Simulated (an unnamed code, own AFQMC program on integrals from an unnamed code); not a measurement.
**CH4Ge (singlet): AFQMC on the coupled-cluster ladder at distance Ge1–C2 = 2.745 Å, 6-31G**

How near does AFQMC come to the top of the ladder for CH4Ge (singlet)?

Computed with the unnamed code, Gaussian basis, and an in-house AFQMC program on its integrals; all values are calculated. Level: 6-31G, frozen cores.

The runs, in order: PBE (unrestricted); r2SCAN (unrestricted); PBE0 (unrestricted); B3LYP (unrestricted); wB97M-V (unrestricted); B2PLYP (unrestricted); CCSD(T) on RHF; CCSDT(Q) on RHF; Phaseless AFQMC, CISD trial on RHF; Phaseless AFQMC, single-determinant trial on RHF; UHF; CCSD(T) on UHF; CCSDT(Q) on UHF; Phaseless AFQMC, CISD trial on UHF.

8 further runs of the same task are left out: 8 that didn't finish.

**1. The geometry**

The geometry derives from a PBE0/def2-TZVP stationary point (not a proven minimum). One bond is set to the value named and the two fragments are kept rigid. No spin-orbit coupling is included. The filled d shell of Ge may be among the frozen orbitals whatever the setting's name suggests; the logs give the count.

6 atoms, charge 0, spin multiplicity 1.

Atoms are counted from 1 here; the program's logs count them from 0.

Bond lengths: Ge1–H3 1.544 Å, Ge1–H4 1.540 Å, Ge1–H5 1.540 Å, C2–H6 1.109 Å. Angles: H3–Ge1–H4 109.4°, H3–Ge1–H5 109.4°, H4–Ge1–H5 108.2°.

**2. PBE (unrestricted)**

Input file in.yaml:

```yaml
crystal:
  periodic: [false, false, false]
  atoms:
    - {symbol: Ge, position_ang: [0.000000, 0.023872, 0.388754]}
    - {symbol: C, position_ang: [0.000000, -0.204055, -2.346767]}
    - {symbol: H, position_ang: [0.000002, 1.415663, 1.057523]}
    - {symbol: H, position_ang: [1.247538, -0.759165, 0.839098]}
    - {symbol: H, position_ang: [-1.247540, -0.759162, 0.839098]}
    - {symbol: H, position_ang: [0.000001, 0.813807, -2.788106]}
basis:
  gaussian: {orbitals: 6-31G}
magnetization: {spin_polarized: true, initial_magnetization: 0}
hamiltonian: {xc: {name: PBE}}
output: {orbitals: {seedname: orbitals}}
```

The run is started by

```bash
$ dft run in.yaml --threads 1 --pin off --events-out ev --progress --plain --max-ram 1382MiB
```

Output:

```text
Functional definition: PBE
  name "PBE"
  cite "Perdew, Burke & Ernzerhof, Phys. Rev. Lett. 77, 3865 (1996) doi:10.1103/PhysRevLett.77.3865"
  parent pbe
  parameter kappa = 0.804
  parameter beta = 0.06672455060314922
  exchange = pbe_x(kappa = kappa, mu = beta*pi^2/3)
  correlation = pbe_c(beta = beta)
505 factors; integrals over basis functions are off by at most 4.3e-4 eV
mean field evaluation 1: about -57592.1920 eV, gradient 1.5e1 eV
mean field evaluation 2: about -57586.4830 eV, gradient 2.8e1 eV
mean field evaluation 4: about -57593.4029 eV, gradient 1.4e0 eV
mean field evaluation 8: about -57593.4070 eV, gradient 3.0e-2 eV
mean field evaluation 16: about -57593.5028 eV, gradient 7.0e-1 eV
mean field evaluation 32: about -57592.7600 eV, gradient 6.1e0 eV
mean field evaluation 64: about -57593.6285 eV, gradient 1.1e0 eV
mean field -57593.64739447 eV, -2116.5275033704 hartree, gradient 4.6e-5 eV, S^2 0.628258; 10 other end points of the search recorded, 0 dependent functions left out
reference -57593.64743200 eV, -2116.5275047497 hartree; 21, 21 occupied and 25, 25 virtual orbitals, 505 factors
Total energy: -57593.64743200 eV, -2116.5275047497 hartree
```

It took 6 s on 1 thread of Arm Neoverse V1, shared host.

From the report: ⟨S²⟩ of the determinant 0.628 (pure singlet: 0.00). The determinant is far from a pure spin state, so its energy mixes those of several spin states (harmless only where they are near-degenerate, as at dissociation).

**3. r2SCAN (unrestricted)**

Edit in.yaml of step 2 so:

```diff
@@ -12,3 +12,2 @@
 magnetization: {spin_polarized: true, initial_magnetization: 0}
-hamiltonian: {xc: {name: PBE}}
-output: {orbitals: {seedname: orbitals}}
+hamiltonian: {xc: {name: r2SCAN}}
```

Launched as before.

Output, shortened:

```text
Functional definition: r2SCAN
  name "r2SCAN"
  cite "Furness, Kaplan, Ning, Perdew & Sun, J. Phys. Chem. Lett. 11, 8208 (2020) doi:10.1021/acs.jpclett.0c02405"
  cite "Furness, Kaplan, Ning, Perdew & Sun, J. Phys. Chem. Lett. 11, 9248 (2020) doi:10.1021/acs.jpclett.0c03077"
  parent r2scan
[...]
505 factors; integrals over basis functions are off by at most 4.3e-4 eV
[...]
mean field -57602.71206334 eV, -2116.8606238070 hartree, gradient 2.8e-5 eV, S^2 0.702514; 8 other end points of the search recorded, 0 dependent functions left out
reference -57602.71207612 eV, -2116.8606242769 hartree; 21, 21 occupied and 25, 25 virtual orbitals, 505 factors
Total energy: -57602.71207612 eV, -2116.8606242769 hartree
```

It took 14 s on 1 thread of Arm Neoverse V1, shared host.

From the report: ⟨S²⟩ of the determinant 0.703 (pure singlet: 0.00). The determinant is far from a pure spin state, so its energy mixes those of several spin states (harmless only where they are near-degenerate, as at dissociation).

**4. PBE0 (unrestricted)**

Edit in.yaml of step 3 so:

```diff
@@ -12,2 +12,3 @@
 magnetization: {spin_polarized: true, initial_magnetization: 0}
-hamiltonian: {xc: {name: r2SCAN}}
+hamiltonian: {xc: {name: PBE0}}
+output: {orbitals: {seedname: orbitals}}
```

The command is unchanged.

Output, shortened:

```text
Functional definition: PBE0
  name "PBE0"
  cite "Adamo & Barone, J. Chem. Phys. 110, 6158 (1999) doi:10.1063/1.478522"
  cite "Perdew, Burke & Ernzerhof, Phys. Rev. Lett. 77, 3865 (1996) doi:10.1103/PhysRevLett.77.3865"
  parent pbe
[...]
505 factors; integrals over basis functions are off by at most 4.3e-4 eV
[...]
mean field -57595.31805632 eV, -2116.5888990611 hartree, gradient 3.5e-5 eV, S^2 0.648454; 5 other end points of the search recorded, 0 dependent functions left out
reference -57595.31808412 eV, -2116.5889000825 hartree; 21, 21 occupied and 25, 25 virtual orbitals, 505 factors
Total energy: -57595.31808412 eV, -2116.5889000825 hartree
```

Wall time 4.6 s (1 thread of Arm Neoverse V1, shared host).

From the report: ⟨S²⟩ of the determinant 0.648 (pure singlet: 0.00). The determinant is far from a pure spin state, so its energy mixes those of several spin states (harmless only where they are near-degenerate, as at dissociation).

**5. B3LYP (unrestricted)**

Edit in.yaml of step 4 so:

```diff
@@ -12,3 +12,2 @@
 magnetization: {spin_polarized: true, initial_magnetization: 0}
-hamiltonian: {xc: {name: PBE0}}
-output: {orbitals: {seedname: orbitals}}
+hamiltonian: {xc: {name: B3LYP}}
```

Same command.

Output, shortened:

```text
Functional definition: B3LYP
  name "B3LYP"
  cite "Stephens, Devlin, Chabalowski & Frisch, J. Phys. Chem. 98, 11623 (1994) doi:10.1021/j100096a001"
  cite "Becke, Phys. Rev. A 38, 3098 (1988) doi:10.1103/PhysRevA.38.3098"
  cite "Lee, Yang & Parr, Phys. Rev. B 37, 785 (1988) doi:10.1103/PhysRevB.37.785"
  cite "Vosko, Wilk & Nusair, Can. J. Phys. 58, 1200 (1980) doi:10.1139/p80-159"
[...]
505 factors; integrals over basis functions are off by at most 4.3e-4 eV
[...]
mean field -57605.47887924 eV, -2116.9623024159 hartree, gradient 2.1e-5 eV, S^2 0.591279; 5 other end points of the search recorded, 0 dependent functions left out
reference -57605.47911152 eV, -2116.9623109521 hartree; 21, 21 occupied and 25, 25 virtual orbitals, 505 factors
Total energy: -57605.47911152 eV, -2116.9623109521 hartree
```

Wall time 4.7 s (1 thread of Arm Neoverse V1, shared host).

From the report: ⟨S²⟩ of the determinant 0.591 (pure singlet: 0.00). The determinant is far from a pure spin state, so its energy mixes those of several spin states (harmless only where they are near-degenerate, as at dissociation).

**6. wB97M-V (unrestricted)**

Edit in.yaml of step 5 so:

```diff
@@ -12,2 +12,3 @@
 magnetization: {spin_polarized: true, initial_magnetization: 0}
-hamiltonian: {xc: {name: B3LYP}}
+hamiltonian: {xc: {name: wB97M-V}}
+output: {orbitals: {seedname: orbitals}}
```

Same command.

Output, shortened:

```text
Functional definition: wB97M-V
  name "wB97M-V"
  cite "Mardirossian & Head-Gordon, J. Chem. Phys. 144, 214110 (2016) doi:10.1063/1.4952647"
  cite "Becke, J. Chem. Phys. 107, 8554 (1997) doi:10.1063/1.475007"
  cite "Vydrov & Van Voorhis, J. Chem. Phys. 133, 244103 (2010) doi:10.1063/1.3521275"
  # Of w^i u^j: cxij and so on, Table III.
[...]
  gx(w, u) = 1 - cx + cx01*u + cx10*w
  gss(w, u) = css00 + css04*u^4 + css10*w + css20*w^2 + css43*w^4*u^3
  gos(w, u) = cos00 + cos10*w + (cos20 + cos21*u)*w^2 + (cos60 + cos61*u)*w^6
[...]
      + integral(e_c_pw_mod_opposite_spin*gos(b97_w_opposite, b97_u_opposite)) + vv10(b, c)
505 factors; integrals over basis functions are off by at most 4.3e-4 eV
155 factors; integrals over basis functions are off by at most 5.4e-6 eV
[...]
mean field -57599.65998955 eV, -2116.7484621642 hartree, gradient 2.1e-5 eV, S^2 0.394523; 6 other end points of the search recorded, 0 dependent functions left out
reference -57599.66003253 eV, -2116.7484637436 hartree; 21, 21 occupied and 25, 25 virtual orbitals, 505 factors
Total energy: -57599.66003253 eV, -2116.7484637436 hartree
```

It took 25 s on 1 thread of Arm Neoverse V1, shared host.

From the report: ⟨S²⟩ of the determinant 0.395 (pure singlet: 0.00).

**7. B2PLYP (unrestricted)**

Edit in.yaml of step 6 so:

```diff
@@ -12,3 +12,3 @@
 magnetization: {spin_polarized: true, initial_magnetization: 0}
-hamiltonian: {xc: {name: wB97M-V}}
-output: {orbitals: {seedname: orbitals}}
+hamiltonian: {xc: {name: B2PLYP}}
+correlation: {electrons: outside_noble_gas}
```

Launched as before.

Output, shortened:

```text
Functional definition: B2PLYP
  name "B2PLYP"
  cite "Grimme, J. Chem. Phys. 124, 034108 (2006) doi:10.1063/1.2148954"
  cite "Becke, Phys. Rev. A 38, 3098 (1988) doi:10.1103/PhysRevA.38.3098"
  cite "Lee, Yang & Parr, Phys. Rev. B 37, 785 (1988) doi:10.1103/PhysRevB.37.785"
[...]
505 factors; integrals over basis functions are off by at most 4.3e-4 eV
[...]
mean field -57589.26279654 eV, -2116.3663723685 hartree, gradient 1.0e-9 eV, S^2 0.647601; 9 other end points of the search recorded, 0 dependent functions left out
15 core orbitals not correlated: weight in the atoms' cores, before any rotation towards them, 0.997 or more for the frozen orbitals, at most 0.001 for the correlated occupied ones
reference -57589.26294338 eV, -2116.3663777647 hartree; 6, 6 occupied and 25, 25 virtual orbitals, 505 factors
second order -4.39415775 eV of doubles, -0.00000000 eV of singles
Total energy: -57590.44936597 eV, -2116.4099779908 hartree
```

Wall time 17 s (1 thread of Arm Neoverse V1, shared host).

From the report: ⟨S²⟩ of the determinant 0.648 (pure singlet: 0.00). The determinant is far from a pure spin state, so its energy mixes those of several spin states (harmless only where they are near-degenerate, as at dissociation).

**8. CCSD(T) on RHF**

Edit in.yaml of step 7 so:

```diff
@@ -11,4 +11,3 @@
   gaussian: {orbitals: 6-31G}
-magnetization: {spin_polarized: true, initial_magnetization: 0}
-hamiltonian: {xc: {name: B2PLYP}}
-correlation: {electrons: outside_noble_gas}
+magnetization: {spin_polarized: false}
+correlation: {method: ccsd_t, electrons: outside_noble_gas, hamiltonian_folder: ham}
```

The command is unchanged.

Output, shortened:

```text
Functional definition: HF
  name "HF"
  cite "Fock, Z. Phys. 61, 126 (1930) doi:10.1007/BF01340294"
  parent pbe
[...]
505 factors; integrals over basis functions are off by at most 4.3e-4 eV
[...]
mean field -57551.02480774 eV, -2114.9611521988 hartree, gradient 3.1e-6 eV, S^2 0.000000; 1 other end points of the search recorded, 0 dependent functions left out; unrestricted orbitals would lower it
determinant -57551.02480774 eV, -2114.9611521988 hartree, with singles and doubles -57555.82787046 eV, -2115.1376614982 hartree
determinant -57547.62535208 eV, -2114.8362245076 hartree, with singles and doubles -57552.28100358 eV, -2115.0073165445 hartree
15 core orbitals not correlated: weight in the atoms' cores, before any rotation towards them, 0.998 or more for the frozen orbitals, at most 0.001 for the correlated occupied ones
reference -57551.02480774 eV, -2114.9611521988 hartree; 6, 6 occupied and 25, 25 virtual orbitals, 505 factors
second order -3.55920210 eV of doubles, -0.00000000 eV of singles
cycle   1  -4.80322983 eV  change   -1.7e-4 eV  update   1.4e-3
[...]
cycle   9  -4.80356825 eV  change    7.5e-6 eV  update   2.4e-6
perturbative correction -0.13338347 eV, -0.0049017522 hartree
Total energy: -57555.96175946 eV, -2115.1425818282 hartree
```

It took 1.1 s on 1 thread of Arm Neoverse V1, shared host.

From the report: correlation -4.9370 eV; T1 0.016; largest double amplitude 0.21.

This run also writes the integrals to the folder ham.

**9. CCSDT(Q) on RHF**

Edit in.yaml of step 8 so:

```diff
@@ -12,2 +12,2 @@
 magnetization: {spin_polarized: false}
-correlation: {method: ccsd_t, electrons: outside_noble_gas, hamiltonian_folder: ham}
+correlation: {method: ccsdt_q, electrons: outside_noble_gas}
```

The command is unchanged.

Output, shortened:

```text
Functional definition: HF
  name "HF"
  cite "Fock, Z. Phys. 61, 126 (1930) doi:10.1007/BF01340294"
  parent pbe
[...]
891 factors; integrals over basis functions are off by at most 8.9e-8 eV
[...]
mean field -57551.02514836 eV, -2114.9611647163 hartree, gradient 6.2e-6 eV, S^2 0.000000; 1 other end points of the search recorded, 0 dependent functions left out; unrestricted orbitals would lower it
determinant -57551.02514836 eV, -2114.9611647163 hartree, with singles and doubles -57555.82825767 eV, -2115.1376757276 hartree
determinant -57547.62576147 eV, -2114.8362395525 hartree, with singles and doubles -57552.28152471 eV, -2115.0073356955 hartree
15 core orbitals not correlated: weight in the atoms' cores, before any rotation towards them, 0.998 or more for the frozen orbitals, at most 0.001 for the correlated occupied ones
reference -57551.02514836 eV, -2114.9611647163 hartree; 6, 6 occupied and 25, 25 virtual orbitals, 891 factors
second order -3.55930482 eV of doubles, -0.00000000 eV of singles
cycle   1  -4.29119209 eV  change   -7.3e-1 eV  update   9.5e-2
[...]
cycle  20  -4.96651297 eV  change    5.5e-7 eV  update   8.2e-7
perturbative correction -0.00972551 eV, -0.0003574061 hartree
Total energy: -57556.00138684 eV, -2115.1440381074 hartree
```

Wall time 5 s (1 thread of Arm Neoverse V1, shared host).

From the report: correlation -4.9762 eV; T1 0.017; largest double amplitude 0.23.

**10. Phaseless AFQMC, CISD trial on RHF**

It reads the integrals that the CCSD(T) run on this determinant wrote.

The run is started by

```bash
$ afqmc ham --method phaseless --trial cisd --walkers 60 --populations 1 --least-time 40 --time-step 0.005 --steps-per-block 50 --equilibration-blocks 40 --max-blocks 300 --target-error 0.00084 --factor-cut 1e-05 --seed 5550 --release-times 0.24,0.51,0.99,1.62,2.4 --release-step 0.03 --release-every 4 --taylor-order 6
```

Output:

```text
orbitals 31  electrons 6 6  factors 244 of 505
reference energy -2114.96115220 Eh
CCSD correlation -0.17652783 Eh in 14 cycles, weight of the determinant in the CISD state 0.8452
energy of the start -2115.137680 Eh
 block  time / (1/Eh)  mean weight  energy / Eh
     1     0.250  0.9983  -2115.135014
     2     0.500  0.9994  -2115.134950
     3     0.750  1.0001  -2115.135983
     4     1.000  0.9984  -2115.137283
     5     1.250  0.9993  -2115.138652
     6     1.500  0.9987  -2115.140655
     7     1.750  0.9980  -2115.143956
     8     2.000  1.0002  -2115.144840
     9     2.250  0.9999  -2115.140570
    10     2.500  0.9998  -2115.142929
    11     2.750  1.0009  -2115.141421
    16     4.000  1.0003  -2115.138075
    21     5.250  1.0010  -2115.141090
    26     6.500  0.9999  -2115.140581
    31     7.750  1.0003  -2115.146877
    36     9.000  1.0003  -2115.141344
    41    10.250  0.9991  -2115.148886
    46    11.500  0.9989  -2115.142154
    51    12.750  0.9992  -2115.141897
    56    14.000  1.0001  -2115.140629
    61    15.250  0.9987  -2115.143159
    66    16.500  0.9991  -2115.138590
    71    17.750  1.0018  -2115.137653
    76    19.000  0.9997  -2115.141398
    81    20.250  0.9997  -2115.148295
    86    21.500  0.9998  -2115.142545
    91    22.750  0.9997  -2115.141955
    96    24.000  1.0002  -2115.147167
   101    25.250  0.9995  -2115.141615
   106    26.500  1.0008  -2115.144084
   111    27.750  1.0002  -2115.139035
   116    29.000  0.9983  -2115.139290
   121    30.250  1.0010  -2115.137143
   126    31.500  1.0003  -2115.147783
   131    32.750  1.0009  -2115.139342
   136    34.000  0.9997  -2115.140844
   141    35.250  0.9996  -2115.143143
   146    36.500  0.9998  -2115.142660
   151    37.750  1.0008  -2115.141074
   156    39.000  1.0007  -2115.148360
   161    40.250  1.0010  -2115.134699
   166    41.500  1.0002  -2115.141575
   171    42.750  0.9994  -2115.144131
   176    44.000  1.0006  -2115.148197
   181    45.250  1.0001  -2115.142991
   186    46.500  1.0003  -2115.140223
   191    47.750  1.0015  -2115.144597
   196    49.000  1.0009  -2115.140716
blocks merged  error / Eh  count
     1  0.000318  160
     2  0.000397  80
     4  0.000475  40
     8  0.000578  20
    16  0.000573  10
released: time / (1/Eh)  energy / Eh  error  mean overlap
  0.24  -2115.143422  0.000620  0.9998
  0.51  -2115.144196  0.000598  0.9853
  0.99  -2115.143252  0.000649  0.9987
  1.62  -2115.143220  0.000789  0.9893
  2.40  -2115.144053  0.000690  1.0062
energy -2115.142596 +/- 0.000578 Eh
```

Energy -57555.9621 ± 0.0157 eV. Caveats: constraint bias not in the error.

**11. Phaseless AFQMC, single-determinant trial on RHF**

It reads the integrals that the CCSD(T) run on this determinant wrote.

The run is started by

```bash
$ afqmc ham --method phaseless --trial hf --walkers 120 --populations 1 --least-time 40 --time-step 0.005 --steps-per-block 20 --equilibration-blocks 160 --max-blocks 600 --target-error 0.00252 --factor-cut 1e-05 --seed 6366 --taylor-order 6
```

Output:

```text
orbitals 31  electrons 6 6  factors 244 of 505
reference energy -2114.96115220 Eh
CCSD correlation -0.17652783 Eh in 14 cycles, weight of the determinant in the CISD state 0.8452
energy of the start -2114.961152 Eh
 block  time / (1/Eh)  mean weight  energy / Eh
     1     0.100  1.0000  -2114.987550
     2     0.200  1.0011  -2115.013288
     3     0.300  1.0013  -2115.036073
     4     0.400  1.0009  -2115.047735
     5     0.500  1.0005  -2115.056790
     6     0.600  1.0005  -2115.064505
     7     0.700  1.0016  -2115.072038
     8     0.800  1.0004  -2115.089677
     9     0.900  0.9999  -2115.101741
    10     1.000  1.0005  -2115.107747
    16     1.600  0.9993  -2115.114255
    31     3.100  0.9998  -2115.160561
    46     4.600  1.0005  -2115.154497
    61     6.100  0.9993  -2115.151278
    76     7.600  0.9977  -2115.134248
    91     9.100  1.0000  -2115.175075
   106    10.600  1.0010  -2115.129048
   121    12.100  0.9992  -2115.149609
   136    13.600  1.0003  -2115.156370
   151    15.100  1.0005  -2115.149575
   166    16.600  1.0005  -2115.117909
   181    18.100  1.0003  -2115.124098
   196    19.600  1.0007  -2115.158917
   211    21.100  0.9999  -2115.148227
   226    22.600  0.9995  -2115.152529
   241    24.100  0.9997  -2115.126214
   256    25.600  1.0001  -2115.144690
   271    27.100  0.9997  -2115.155376
   286    28.600  1.0002  -2115.137867
   301    30.100  1.0007  -2115.151579
   316    31.600  0.9993  -2115.116214
   331    33.100  0.9985  -2115.110462
   346    34.600  0.9998  -2115.164258
   361    36.100  1.0019  -2115.162367
   376    37.600  0.9996  -2115.140042
   391    39.100  0.9998  -2115.131031
   406    40.600  0.9983  -2115.128395
   421    42.100  0.9994  -2115.147137
   436    43.600  0.9994  -2115.161650
   451    45.100  0.9999  -2115.158215
   466    46.600  1.0007  -2115.140366
   481    48.100  1.0005  -2115.122911
   496    49.600  0.9998  -2115.149992
   511    51.100  1.0018  -2115.165242
   526    52.600  0.9998  -2115.134988
   541    54.100  0.9981  -2115.176325
   556    55.600  1.0000  -2115.117747
   571    57.100  1.0013  -2115.140830
   586    58.600  1.0006  -2115.138237
blocks merged  error / Eh  count
     1  0.001005  440
     2  0.001303  220
     4  0.001661  110
     8  0.002073  55
    16  0.002490  27
    32  0.002761  13
energy -2115.141397 +/- 0.002490 Eh
```

Energy -57555.9295 ± 0.0677 eV. Caveats: constraint bias not in the error.

**12. UHF**

Edit in.yaml of step 9 so:

```diff
@@ -11,3 +11,4 @@
   gaussian: {orbitals: 6-31G}
-magnetization: {spin_polarized: false}
-correlation: {method: ccsdt_q, electrons: outside_noble_gas}
+magnetization: {spin_polarized: true, initial_magnetization: 0}
+hamiltonian: {xc: hf}
+output: {orbitals: {seedname: orbitals}}
```

The run is started by

```bash
$ dft run in.yaml --threads 1 --pin off --events-out ev --progress --plain --max-ram 1382MiB
```

Output, shortened:

```text
Functional definition: HF
  name "HF"
  cite "Fock, Z. Phys. 61, 126 (1930) doi:10.1007/BF01340294"
  parent pbe
[...]
505 factors; integrals over basis functions are off by at most 4.3e-4 eV
[...]
mean field -57551.68112547 eV, -2114.9852714306 hartree, gradient 9.9e-6 eV, S^2 1.051662; 11 other end points of the search recorded, 0 dependent functions left out
reference -57551.68112547 eV, -2114.9852714306 hartree; 21, 21 occupied and 25, 25 virtual orbitals, 505 factors
Total energy: -57551.68112547 eV, -2114.9852714306 hartree
```

Wall time 3.1 s (1 thread of Arm Neoverse V1, shared host).

From the report: ⟨S²⟩ of the determinant 1.052 (pure singlet: 0.00). The determinant is far from a pure spin state, so its energy mixes those of several spin states (harmless only where they are near-degenerate, as at dissociation).

[end of part 1 of 2]
